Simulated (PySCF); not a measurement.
# tert-butyl acetate (C6H12O2): geometry, NMR shifts and electronic excitations

Aim: predict the NMR shifts and electronic excitations of tert-butyl acetate (C6H12O2) (`CC(=O)OC(C)(C)C`).

Programs: PySCF 2.14.0, with density-fitted response routines of our own. Each step states its level of theory. These are calculated values for one molecule in the gas phase, unless marked as measured. Atoms count from 0, in the outputs and in this text.

### 1 Starting geometry

20 atoms, charge 0, multiplicity 1; geometry from: MMFF94s.

Bonds of the start (Å): C0–C1 1.50, C1–O2 1.22, C1–O3 1.36, O3–C4 1.45, C4–C5 1.53, C4–C6 1.53, C4–C7 1.54, C0–H8 1.09, C0–H9 1.09, C0–H10 1.09, C5–H11 1.09, C5–H12 1.10, C5–H13 1.10, C6–H14 1.10, C6–H15 1.10, C6–H16 1.09, C7–H17 1.10, C7–H18 1.10, C7–H19 1.10.

### 2 Relaxing the molecule at PBE0-D3(BJ)/def2-SVP

The job: settings as JSON, then the geometry in Å.

```
{"job": {"xc": "PBE0", "basis": "def2-SVP", "d3": "d3bj", "grid": 1, "kind": "geom"}, "charge": 0, "multiplicity": 1}
C      2.973504    -0.277026    -0.025962
C      1.603516     0.099845     0.450858
O      1.378772     0.643406     1.521462
O      0.682906    -0.255838    -0.483139
C     -0.729271    -0.000990    -0.266915
C     -1.013096     1.501070    -0.156671
C     -1.254569    -0.774028     0.947734
C     -1.420988    -0.539944    -1.528412
H      3.030231    -1.358422    -0.173622
H      3.201091     0.251456    -0.955128
H      3.711860     0.010633     0.728024
H     -0.600528     1.928873     0.761974
H     -2.089456     1.704250    -0.157672
H     -0.554881     2.045482    -0.990017
H     -2.346152    -0.714281     1.016361
H     -0.966181    -1.829698     0.891118
H     -0.846366    -0.387371     1.886352
H     -1.210186    -1.607411    -1.662517
H     -2.506858    -0.404467    -1.486754
H     -1.043347    -0.035537    -2.425556
```

**Question.** This job is followed by: GIAO PBE0/pcSseg-1 NMR shielding, non-relativistic, gas phase; TDDFT CAM-B3LYP/def2-SVPD, vertical, gas phase, core orbitals frozen in the response. What will the session give for the following? point group; rotational constants (main isotopes); 13C shifts against TMS (PBE0/pcSseg-1, means over atoms taken as alike); 1H shifts against TMS (PBE0/pcSseg-1, means over atoms taken as alike); 17O shifts against H2O (PBE0/pcSseg-1); lowest singlet (CAM-B3LYP/def2-SVPD); brightest single state of those computed; lowest triplet; vertical ionisation energy (ΔSCF).

**Answer**, as computed:

| quantity | value |
| --- | --- |
| point group | Cs |
| rotational constants (main isotopes) | 3.31, 1.45, 1.31 GHz |
| 13C shifts against TMS (PBE0/pcSseg-1, means over atoms taken as alike) | 174.2, 77.8, 28.4, 23.8 ppm |
| 1H shifts against TMS (PBE0/pcSseg-1, means over atoms taken as alike) | 1.94, 1.42 ppm |
| 17O shifts against H2O (PBE0/pcSseg-1) | 458.2, 247.0 ppm |
| measured, and computed on the same scale | C4 δ 79.9, 77.8; C5 δ 28.1, 28.4; H11 δ 1.45, 1.42 ppm |
| lowest singlet (CAM-B3LYP/def2-SVPD) | 5.83 eV (213 nm), f = 0.001 |
| brightest single state of those computed | state 3, 8.12 eV, f = 0.105 |
| lowest triplet | 5.33 eV |
| vertical ionisation energy (ΔSCF) | 10.02 eV |

In words: Over 7 steps the energy fell by 0.086 eV; of the close pairs, C1–O3 changed most, 1.359 to 1.336 Å. H8, H9, H10 (mean) (hydrogen on a methyl carbon α to a carbonyl) lies farthest downfield among hydrogen, at 1.94 ppm; α to C=O. At PBE0/pcSseg-1: The largest span, 697 ppm, is at O2, where the paramagnetic term is -529 ppm. 2 measured 13C shifts can be compared: mean absolute error 1.2 ppm, mean signed error -0.9 ppm. The one measured 1H shift is missed by -0.03 ppm (computed less measured, unscaled). Vibration, temperature and solvent are missing from the calculation, and it holds one conformer, so part of the miss against the measured shifts is not the functional's. The lowest singlet, at 5.83 eV, is HOMO→LUMO+1 0.91 and is weak; of the 10 states computed, the strongest absorption comes from state 3 at 8.12 eV. The lowest triplet lies 0.50 eV below the lowest singlet (triplets in Tamm-Dancoff, singlets in full TDDFT). ΔSCF puts the ionisation energy at 10.02 eV, 0.79 eV above −ε(HOMO). The dipole moment, 2.03 D, compares with 1.91 D measured (one conformer here).

**Sources of the measured values.**

Pretsch, Buehlmann, Badertscher, Structure Determination of Organic Compounds, 4th ed. (2009) reports, for a solution: 13C shift of C4 against TMS 79.9 ppm; 13C shift of C5, C6, C7 against TMS 28.1 ppm; 1H shift of H11, H12, H13, H14, H15 and 4 more against TMS 1.45 ppm.

Muller, Mokrushina, Arlt, J. Chem. Eng. Data 57 (2012) 1231, supporting information reports: dipole moment (phase not stated) 1.91 D.

Wall time of the runs with 20 atoms in the input: PBE0/pcSseg-1 NMR shielding, 24 s; PBE0-D3(BJ)/def2-SVP geometry optimisation, 81 s; TDDFT CAM-B3LYP/def2-SVPD, 3 min. They ran on one thread (processor not recorded). The times give a sense of scale, and aren't a controlled comparison.
